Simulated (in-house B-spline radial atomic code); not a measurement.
# Br⁺: a fraction of an electron removed from 4p

How does the CAM-B3LYP energy of Br⁺ change when part of an electron is removed from 4p?

Method: scalar-relativistic (spin-free one-electron X2C) CAM-B3LYP, spin-polarised, spherical fractional occupations, Fermi nucleus, basis-set limit. Code: in-house B-spline radial atomic code version 1.

**Experimental background.**

From NIST Atomic Spectra Database: ionisation energy of Br⁺ 21.591 eV.

The runs below are set against these values where they give the same quantity.

## 1. Starting point

- element: bromine (Z = 35)
- charge: +1
- electrons: 34
- configuration: [Ar] 3d10 4s2 4p4
- Hamiltonian: scalar-relativistic (X2C)
- nucleus: Fermi, rms radius 4.163 fm

Outer shells as boxes (Hund's rule):

[Ar] 3d10 4s2 4p4
```
[Ar] core
3d [↑↓][↑↓][↑↓][↑↓][↑↓]
4s [↑↓]
4p [↑↓][↑ ][↑ ]
```

Where spins are not typed, each open shell is filled with up spins first.

## 2. The start, at fraction 0

Settings, as recorded:

```ini
Z = 35
electrons = 34.0
configuration = [Ar] 3d10 4s2 4p4
hamiltonian = x2c
method = camb3lyp
spin_polarised = True
nucleus = fermi
rms_radius = 4.1629
mass_number = 79
atomic_mass = 78.918337574
speed_of_light = 137.035999084
```

Results of the run (chosen fields of its result record, rounded):

```text
{
  "status": "converged",
  "scf [iteration, energy, orbital gradient]": [
    [1, -2604.92199454, 0.388],
    [2, -2605.57938433, 0.126],
    [3, -2605.95541533, 0.0167],
    [4, -2605.95911791, 0.00674],
    [5, -2605.95978439, 0.000893],
    [6, -2605.95981351, 0.000233],
    [7, -2605.95981459, 8.97e-05],
    [8, -2605.95981479, 2.05e-05],
    [9, -2605.95981481, 1.87e-06],
    [10, -2605.95981481, 1.74e-07]
  ],
  "energy [hartree]": {"total": -2605.95981481, "kinetic": 2672.01131101, "nuclear": -6280.4893484, "coulomb": 1095.20402927, "exact_exchange": -20.0050224948, "xc": -72.6807841964},
  "orbitals [hartree, bohr; first row names the columns]": [
    ["name", "occ", "eps", "<r>", "<r^2>", "<1/r>", "r_max"],
    ["1s up", 1.0, -491.24276, 0.042326, 0.0024242, 36.499, 0.027429],
    ["1s down", 1.0, -491.23655, 0.042325, 0.0024242, 36.5, 0.027429],
    ["2s up", 1.0, -64.806937, 0.18913, 0.042245, 8.0449, 0.1591],
    ["2s down", 1.0, -64.803493, 0.18912, 0.042243, 8.0448, 0.1591],
    ["2p up", 3.0, -57.20086, 0.16528, 0.033454, 7.744, 0.12725],
    ["2p down", 3.0, -57.194547, 0.16529, 0.033456, 7.7437, 0.12726],
    ["3s up", 1.0, -9.5212238, 0.55094, 0.34932, 2.6205, 0.48388],
    ["3s down", 1.0, -9.5120834, 0.55087, 0.34913, 2.6202, 0.48398],
    ["3p up", 3.0, -7.103053, 0.56378, 0.37249, 2.4462, 0.48107],
    ["3p down", 3.0, -7.0919453, 0.56374, 0.37232, 2.4457, 0.48125],
    ["3d up", 5.0, -3.0943742, 0.59019, 0.43195, 2.1521, 0.43108],
    ["3d down", 5.0, -3.0840236, 0.58827, 0.42826, 2.1559, 0.43103],
    ["4s up", 1.0, -1.3046106, 1.6403, 3.0715, 0.81022, 1.4089],
    ["4s down", 1.0, -1.2029428, 1.6397, 3.0776, 0.81361, 1.3996],
    ["4p up", 3.0, -0.77903354, 1.9441, 4.3683, 0.67433, 1.6163],
    ["4p down", 1.0, -0.57732778, 2.0269, 4.8016, 0.65089, 1.6364]
  ],
  "sum_r [bohr^k]": {"-1": 181.3056, "1": 22.97047, "2": 31.57964}
}
```

It took 0.81 s on 1 thread, shared host.

## 3. 0.05 electron removed from 4p

Settings: those of step 2 with these lines changed.

```diff
@@ -1,4 +1,4 @@
 Z = 35
-electrons = 34.0
-configuration = [Ar] 3d10 4s2 4p4
+electrons = 33.95
+configuration = [Ar] 3d10 4s2 4p3.95
 hamiltonian = x2c
```

Results of the run:

```text
{
  "status": "converged",
  "iterations": 10,
  "energy [hartree]": {"total": -2605.93059338, "kinetic": 2671.9830832, "nuclear": -6279.70975895, "coulomb": 1094.4677638, "exact_exchange": -20.0008379642, "xc": -72.6708434544},
  "orbitals [hartree, bohr; first row names the columns]": [
    ["name", "occ", "eps", "<r>"],
    ["1s up", 1.0, -491.26521, 0.042326],
    ["1s down", 1.0, -491.25881, 0.042325],
    ["2s up", 1.0, -64.829115, 0.18913],
    ["2s down", 1.0, -64.82557, 0.18912],
    ["2p up", 3.0, -57.223101, 0.16528],
    ["2p down", 3.0, -57.216604, 0.16529],
    ["3s up", 1.0, -9.5433331, 0.55094],
    ["3s down", 1.0, -9.5339235, 0.55086],
    ["3p up", 3.0, -7.125167, 0.56378],
    ["3p down", 3.0, -7.1137325, 0.56373],
    ["3d up", 5.0, -3.1164472, 0.59017],
    ["3d down", 5.0, -3.1057925, 0.5882],
    ["4s up", 1.0, -1.3254569, 1.6381],
    ["4s down", 1.0, -1.2210391, 1.6375],
    ["4p up", 3.0, -0.79872567, 1.9382],
    ["4p down", 0.95, -0.59154427, 2.0215]
  ],
  "sum_r [bohr^k]": {"-1": 181.2834, "1": 22.84157, "2": 31.20546},
  "energy_minus_base [hartree]": 0.0292214304
}
```

Wall time 0.73 s (1 thread, shared host).

energy_minus_base is the energy less that of the reference run.

## 4. 0.14 electron removed from 4p

Settings: those of step 3 with these lines changed.

```diff
@@ -1,4 +1,4 @@
 Z = 35
-electrons = 33.95
-configuration = [Ar] 3d10 4s2 4p3.95
+electrons = 33.86
+configuration = [Ar] 3d10 4s2 4p3.86
 hamiltonian = x2c
```

Results of the run:

```text
{
  "status": "converged",
  "iterations": 10,
  "energy [hartree]": {"total": -2605.87619596, "kinetic": 2671.93037136, "nuclear": -6278.29393907, "coulomb": 1093.13395604, "exact_exchange": -19.9937280495, "xc": -72.6528562412},
  "orbitals [hartree, bohr; first row names the columns]": [
    ["name", "occ", "eps", "<r>"],
    ["1s up", 1.0, -491.30597, 0.042326],
    ["1s down", 1.0, -491.29924, 0.042325],
    ["2s up", 1.0, -64.869378, 0.18913],
    ["2s down", 1.0, -64.865648, 0.18912],
    ["2p up", 3.0, -57.263483, 0.16528],
    ["2p down", 3.0, -57.256647, 0.16529],
    ["3s up", 1.0, -9.5834639, 0.55093],
    ["3s down", 1.0, -9.5735633, 0.55085],
    ["3p up", 3.0, -7.1653059, 0.56377],
    ["3p down", 3.0, -7.1532751, 0.56372],
    ["3d up", 5.0, -3.1565096, 0.59015],
    ["3d down", 5.0, -3.1453005, 0.58808],
    ["4s up", 1.0, -1.3632222, 1.6341],
    ["4s down", 1.0, -1.2538317, 1.6335],
    ["4p up", 3.0, -0.83440657, 1.9279],
    ["4p down", 0.86, -0.61732951, 2.0119]
  ],
  "sum_r [bohr^k]": {"-1": 181.2429, "1": 22.61161, "2": 30.54434},
  "energy_minus_base [hartree]": 0.0836188488
}
```

Wall time 0.7 s (1 thread, shared host).

## 5. 0.34 electron removed from 4p

Settings: those of step 4 with these lines changed.

```diff
@@ -1,4 +1,4 @@
 Z = 35
-electrons = 33.86
-configuration = [Ar] 3d10 4s2 4p3.86
+electrons = 33.66
+configuration = [Ar] 3d10 4s2 4p3.66
 hamiltonian = x2c
```

Results of the run:

```text
{
  "status": "converged",
  "iterations": 10,
  "energy [hartree]": {"total": -2605.74693077, "kinetic": 2671.80436986, "nuclear": -6275.09075912, "coulomb": 1090.13185655, "exact_exchange": -19.9799087107, "xc": -72.612489349},
  "orbitals [hartree, bohr; first row names the columns]": [
    ["name", "occ", "eps", "<r>"],
    ["1s up", 1.0, -491.39818, 0.042326],
    ["1s down", 1.0, -491.39069, 0.042325],
    ["2s up", 1.0, -64.960408, 0.18913],
    ["2s down", 1.0, -64.956253, 0.18912],
    ["2p up", 3.0, -57.354786, 0.16528],
    ["2p down", 3.0, -57.34718, 0.16529],
    ["3s up", 1.0, -9.6741539, 0.55092],
    ["3s down", 1.0, -9.6631306, 0.55082],
    ["3p up", 3.0, -7.2560111, 0.56374],
    ["3p down", 3.0, -7.2426182, 0.56369],
    ["3d up", 5.0, -3.2470326, 0.59007],
    ["3d down", 5.0, -3.2345578, 0.58779],
    ["4s up", 1.0, -1.4482291, 1.6253],
    ["4s down", 1.0, -1.3276982, 1.6246],
    ["4p up", 3.0, -0.91475103, 1.9058],
    ["4p down", 0.66, -0.67552915, 1.9912]
  ],
  "sum_r [bohr^k]": {"-1": 181.1515, "1": 22.10967, "2": 29.12892},
  "energy_minus_base [hartree]": 0.212884041
}
```

It took 0.67 s on 1 thread, shared host.

## 6. 0.38 electron removed from 4p

Settings: those of step 5 with these lines changed.

```diff
@@ -1,4 +1,4 @@
 Z = 35
-electrons = 33.66
-configuration = [Ar] 3d10 4s2 4p3.66
+electrons = 33.62
+configuration = [Ar] 3d10 4s2 4p3.62
 hamiltonian = x2c
```

Results of the run:

```text
{
  "status": "converged",
  "iterations": 10,
  "energy [hartree]": {"total": -2605.71967393, "kinetic": 2671.77768502, "nuclear": -6274.44084047, "coulomb": 1089.52531587, "exact_exchange": -19.9774783386, "xc": -72.6043560082},
  "orbitals [hartree, bohr; first row names the columns]": [
    ["name", "occ", "eps", "<r>"],
    ["1s up", 1.0, -491.41688, 0.042326],
    ["1s down", 1.0, -491.40925, 0.042325],
    ["2s up", 1.0, -64.978866, 0.18913],
    ["2s down", 1.0, -64.974625, 0.18912],
    ["2p up", 3.0, -57.373302, 0.16528],
    ["2p down", 3.0, -57.365538, 0.16529],
    ["3s up", 1.0, -9.6925376, 0.55091],
    ["3s down", 1.0, -9.6812844, 0.55082],
    ["3p up", 3.0, -7.2743974, 0.56374],
    ["3p down", 3.0, -7.2607257, 0.56368],
    ["3d up", 5.0, -3.2653804, 0.59006],
    ["3d down", 5.0, -3.2526467, 0.58773],
    ["4s up", 1.0, -1.4654053, 1.6236],
    ["4s down", 1.0, -1.3426343, 1.6229],
    ["4p up", 3.0, -0.93098985, 1.9016],
    ["4p down", 0.62, -0.68731868, 1.9872]
  ],
  "sum_r [bohr^k]": {"-1": 181.1329, "1": 22.01072, "2": 28.85422},
  "energy_minus_base [hartree]": 0.24014088
}
```

Run time: 0.67 s. Hardware: 1 thread, shared host.

## 7. 0.5 electron removed from 4p

Settings: those of step 6 with these lines changed.

```diff
@@ -1,4 +1,4 @@
 Z = 35
-electrons = 33.62
-configuration = [Ar] 3d10 4s2 4p3.62
+electrons = 33.5
+configuration = [Ar] 3d10 4s2 4p3.5
 hamiltonian = x2c
```

Results of the run:

```text
{
  "status": "converged",
  "iterations": 10,
  "energy [hartree]": {"total": -2605.63506, "kinetic": 2671.69462265, "nuclear": -6272.47280083, "coulomb": 1087.69383072, "exact_exchange": -19.9708660303, "xc": -72.5798465128},
  "orbitals [hartree, bohr; first row names the columns]": [
    ["name", "occ", "eps", "<r>"],
    ["1s up", 1.0, -491.47353, 0.042326],
    ["1s down", 1.0, -491.46542, 0.042325],
    ["2s up", 1.0, -65.034741, 0.18913],
    ["2s down", 1.0, -65.030234, 0.18912],
    ["2p up", 3.0, -57.429351, 0.16528],
    ["2p down", 3.0, -57.421107, 0.16529],
    ["3s up", 1.0, -9.7481712, 0.5509],
    ["3s down", 1.0, -9.7362172, 0.5508],
    ["3p up", 3.0, -7.3300378, 0.56372],
    ["3p down", 3.0, -7.3155168, 0.56366],
    ["3d up", 5.0, -3.3209008, 0.59],
    ["3d down", 5.0, -3.307379, 0.58755],
    ["4s up", 1.0, -1.5172737, 1.6183],
    ["4s down", 1.0, -1.3877662, 1.6177],
    ["4p up", 3.0, -0.98003692, 1.8889],
    ["4p down", 0.5, -0.7229912, 1.9754]
  ],
  "sum_r [bohr^k]": {"-1": 181.0767, "1": 21.71664, "2": 28.04592},
  "energy_minus_base [hartree]": 0.324754803
}
```

Run time: 0.64 s. Hardware: 1 thread, shared host.

## 8. 0.54 electron removed from 4p

Settings: those of step 7 with these lines changed.

```diff
@@ -1,4 +1,4 @@
 Z = 35
-electrons = 33.5
-configuration = [Ar] 3d10 4s2 4p3.5
+electrons = 33.46
+configuration = [Ar] 3d10 4s2 4p3.46
 hamiltonian = x2c
```

Results of the run:

```text
{
  "status": "converged",
  "iterations": 10,
  "energy [hartree]": {"total": -2605.6059006, "kinetic": 2671.66592528, "nuclear": -6271.81074261, "coulomb": 1087.07944887, "exact_exchange": -19.9688902854, "xc": -72.571641853},
  "orbitals [hartree, bohr; first row names the columns]": [
    ["name", "occ", "eps", "<r>"],
    ["1s up", 1.0, -491.49259, 0.042326],
    ["1s down", 1.0, -491.48432, 0.042325],
    ["2s up", 1.0, -65.05353, 0.18913],
    ["2s down", 1.0, -65.048933, 0.18912],
    ["2p up", 3.0, -57.4482, 0.16528],
    ["2p down", 3.0, -57.439793, 0.16529],
    ["3s up", 1.0, -9.7668749, 0.5509],
    ["3s down", 1.0, -9.7546836, 0.55079],
    ["3p up", 3.0, -7.3487436, 0.56372],
    ["3p down", 3.0, -7.333935, 0.56365],
    ["3d up", 5.0, -3.339565, 0.58998],
    ["3d down", 5.0, -3.3257766, 0.58749],
    ["4s up", 1.0, -1.5346748, 1.6165],
    ["4s down", 1.0, -1.402918, 1.616],
    ["4p up", 3.0, -0.99649448, 1.8848],
    ["4p down", 0.46, -0.73498482, 1.9716]
  ],
  "sum_r [bohr^k]": {"-1": 181.0578, "1": 21.6195, "2": 27.78157},
  "energy_minus_base [hartree]": 0.353914207
}
```

Run time: 0.64 s. Hardware: 1 thread, shared host.

## 9. 0.74 electron removed from 4p

Settings: those of step 8 with these lines changed.

```diff
@@ -1,4 +1,4 @@
 Z = 35
-electrons = 33.46
-configuration = [Ar] 3d10 4s2 4p3.46
+electrons = 33.26
+configuration = [Ar] 3d10 4s2 4p3.26
 hamiltonian = x2c
```

Results of the run:

```text
{
  "status": "converged",
  "iterations": 10,
  "energy [hartree]": {"total": -2605.45284939, "kinetic": 2671.51476215, "nuclear": -6268.45575451, "coulomb": 1083.97926878, "exact_exchange": -19.9607508864, "xc": -72.5303749318},
  "orbitals [hartree, bohr; first row names the columns]": [
    ["name", "occ", "eps", "<r>"],
    ["1s up", 1.0, -491.58915, 0.042326],
    ["1s down", 1.0, -491.58007, 0.042325],
    ["2s up", 1.0, -65.148687, 0.18913],
    ["2s down", 1.0, -65.14363, 0.18912],
    ["2p up", 3.0, -57.543667, 0.16528],
    ["2p down", 3.0, -57.534429, 0.16529],
    ["3s up", 1.0, -9.8615671, 0.55088],
    ["3s down", 1.0, -9.8481602, 0.55076],
    ["3p up", 3.0, -7.4434433, 0.56368],
    ["3p down", 3.0, -7.4271637, 0.56361],
    ["3d up", 5.0, -3.434046, 0.58988],
    ["3d down", 5.0, -3.4188951, 0.58717],
    ["4s up", 1.0, -1.6224943, 1.6078],
    ["4s down", 1.0, -1.4794916, 1.6075],
    ["4p up", 3.0, -1.0795755, 1.8646],
    ["4p down", 0.26, -0.79575408, 1.953]
  ],
  "sum_r [bohr^k]": {"-1": 180.962, "1": 21.14025, "2": 26.49581},
  "energy_minus_base [hartree]": 0.506965413
}
```

Run time: 0.63 s. Hardware: 1 thread, shared host.

## 10. 0.79 electron removed from 4p

Settings: those of step 9 with these lines changed.

```diff
@@ -1,4 +1,4 @@
 Z = 35
-electrons = 33.26
-configuration = [Ar] 3d10 4s2 4p3.26
+electrons = 33.21
+configuration = [Ar] 3d10 4s2 4p3.21
 hamiltonian = x2c
```

Results of the run:

```text
{
  "status": "converged",
  "iterations": 10,
  "energy [hartree]": {"total": -2605.41267676, "kinetic": 2671.47494954, "nuclear": -6267.60549542, "coulomb": 1083.19704047, "exact_exchange": -19.9591741866, "xc": -72.5199971705},
  "orbitals [hartree, bohr; first row names the columns]": [
    ["name", "occ", "eps", "<r>"],
    ["1s up", 1.0, -491.61362, 0.042326],
    ["1s down", 1.0, -491.60433, 0.042325],
    ["2s up", 1.0, -65.172788, 0.18913],
    ["2s down", 1.0, -65.167613, 0.18912],
    ["2p up", 3.0, -57.567848, 0.16528],
    ["2p down", 3.0, -57.558398, 0.16529],
    ["3s up", 1.0, -9.8855415, 0.55087],
    ["3s down", 1.0, -9.8718231, 0.55075],
    ["3p up", 3.0, -7.467419, 0.56368],
    ["3p down", 3.0, -7.4507628, 0.5636],
    ["3d up", 5.0, -3.457964, 0.58985],
    ["3d down", 5.0, -3.4424646, 0.58709],
    ["4s up", 1.0, -1.6446566, 1.6056],
    ["4s down", 1.0, -1.4988496, 1.6054],
    ["4p up", 3.0, -1.1005482, 1.8597],
    ["4p down", 0.21, -0.81116405, 1.9486]
  ],
  "sum_r [bohr^k]": {"-1": 180.9377, "1": 21.02205, "2": 26.18332},
  "energy_minus_base [hartree]": 0.547138044
}
```

It took 0.62 s on 1 thread, shared host.

## 11. 0.94 electron removed from 4p

Settings: those of step 10 with these lines changed.

```diff
@@ -1,4 +1,4 @@
 Z = 35
-electrons = 33.21
-configuration = [Ar] 3d10 4s2 4p3.21
+electrons = 33.06
+configuration = [Ar] 3d10 4s2 4p3.06
 hamiltonian = x2c
```

Results of the run:

```text
{
  "status": "converged",
  "iterations": 10,
  "energy [hartree]": {"total": -2605.28750346, "kinetic": 2671.35057748, "nuclear": -6265.02749693, "coulomb": 1080.83369467, "exact_exchange": -19.9555591086, "xc": -72.4887195646},
  "orbitals [hartree, bohr; first row names the columns]": [
    ["name", "occ", "eps", "<r>"],
    ["1s up", 1.0, -491.68781, 0.042326],
    ["1s down", 1.0, -491.67788, 0.042325],
    ["2s up", 1.0, -65.245825, 0.18913],
    ["2s down", 1.0, -65.240288, 0.18912],
    ["2p up", 3.0, -57.641132, 0.16528],
    ["2p down", 3.0, -57.631033, 0.16529],
    ["3s up", 1.0, -9.9581745, 0.55086],
    ["3s down", 1.0, -9.9435027, 0.55073],
    ["3p up", 3.0, -7.540054, 0.56365],
    ["3p down", 3.0, -7.5222467, 0.56357],
    ["3d up", 5.0, -3.5304183, 0.58976],
    ["3d down", 5.0, -3.5138553, 0.58683],
    ["4s up", 1.0, -1.711627, 1.599],
    ["4s down", 1.0, -1.5574525, 1.5994],
    ["4p up", 3.0, -1.1639405, 1.8453],
    ["4p down", 0.06, -0.85795851, 1.9357]
  ],
  "sum_r [bohr^k]": {"-1": 180.8641, "1": 20.67116, "2": 25.26599},
  "energy_minus_base [hartree]": 0.672311351
}
```

It took 0.61 s on 1 thread, shared host.

## 12. 1 electron removed from 4p

Settings: those of step 11 with these lines changed.

```diff
@@ -1,4 +1,4 @@
 Z = 35
-electrons = 33.06
-configuration = [Ar] 3d10 4s2 4p3.06
+electrons = 33.0
+configuration = [Ar] 3d10 4s2 4p3
 hamiltonian = x2c
```

Results of the run:

```text
{
  "status": "converged",
  "iterations": 10,
  "energy [hartree]": {"total": -2605.23545758, "kinetic": 2671.298731, "nuclear": -6263.98497179, "coulomb": 1079.88151447, "exact_exchange": -19.954584937, "xc": -72.4761463238},
  "orbitals [hartree, bohr; first row names the columns]": [
    ["name", "occ", "eps", "<r>"],
    ["1s up", 1.0, -491.71781, 0.042326],
    ["1s down", 1.0, -491.70762, 0.042325],
    ["2s up", 1.0, -65.275344, 0.18913],
    ["2s down", 1.0, -65.26966, 0.18912],
    ["2p up", 3.0, -57.670753, 0.16528],
    ["2p down", 3.0, -57.66039, 0.16529],
    ["3s up", 1.0, -9.9875219, 0.55085],
    ["3s down", 1.0, -9.972461, 0.55072],
    ["3p up", 3.0, -7.5694016, 0.56364],
    ["3p down", 3.0, -7.5511249, 0.56355],
    ["3d up", 5.0, -3.5596904, 0.58972],
    ["3d down", 5.0, -3.5426943, 0.58673],
    ["4s up", 1.0, -1.7386143, 1.5964],
    ["4s down", 1.0, -1.5811216, 1.597],
    ["4p up", 3.0, -1.189494, 1.8396]
  ],
  "sum_r [bohr^k]": {"-1": 180.8343, "1": 20.53231, "2": 24.90719},
  "energy_minus_base [hartree]": 0.724357226
}
```

Run time: 0.55 s. Hardware: 1 thread, shared host.

## 13. Results

| fraction | energy change (eV) | less the straight line (eV) | level 4p down (eV) | sum of <r²> (bohr²) |
| --- | --- | --- | --- | --- |
| 0 | 0.0000 | 0.0000 | -15.710 | 31.580 |
| 0.05 | 0.7952 | -0.1904 | -16.097 | 31.205 |
| 0.14 | 2.2754 | -0.4841 | -16.798 | 30.544 |
| 0.34 | 5.7929 | -0.9088 | -18.382 | 29.129 |
| 0.38 | 6.5346 | -0.9555 | -18.703 | 28.854 |
| 0.5 | 8.8370 | -1.0184 | -19.674 | 28.046 |
| 0.54 | 9.6305 | -1.0133 | -20.000 | 27.782 |
| 0.74 | 13.7952 | -0.7907 | -21.654 | 26.496 |
| 0.79 | 14.8884 | -0.6831 | -22.073 | 26.183 |
| 0.94 | 18.2945 | -0.2336 | -23.346 | 25.266 |
| 1 | 19.7108 | 0.0000 | empty | 24.907 |

From fraction 0 to 1 the energy changes by 19.711 eV. It sags under the straight line by up to 1.02 eV (at 0.5); exact theory is straight between whole electron numbers, so this convex bend is an error (delocalisation) that favours fractional charges. Slater's transition state, the slope from the orbital energy at fraction 0.5 (Janak's theorem), gives 19.674 eV for the whole step. The tabulated ionisation energy is 21.591 eV (measured; NIST Atomic Spectra Database), so the whole step is off by -1.88 eV, and minus the highest level at fraction 0 (15.710 eV) by -5.88 eV. Spin-orbit coupling is left out. Open shells are averaged (over orientations, and over spins where the run is restricted), while tables refer to the lowest levels. Here exact exchange is taken at spherical fractional occupations, which leaves self-interaction in open p, d and f shells; that spoils the energies somewhat, at whole numbers too.
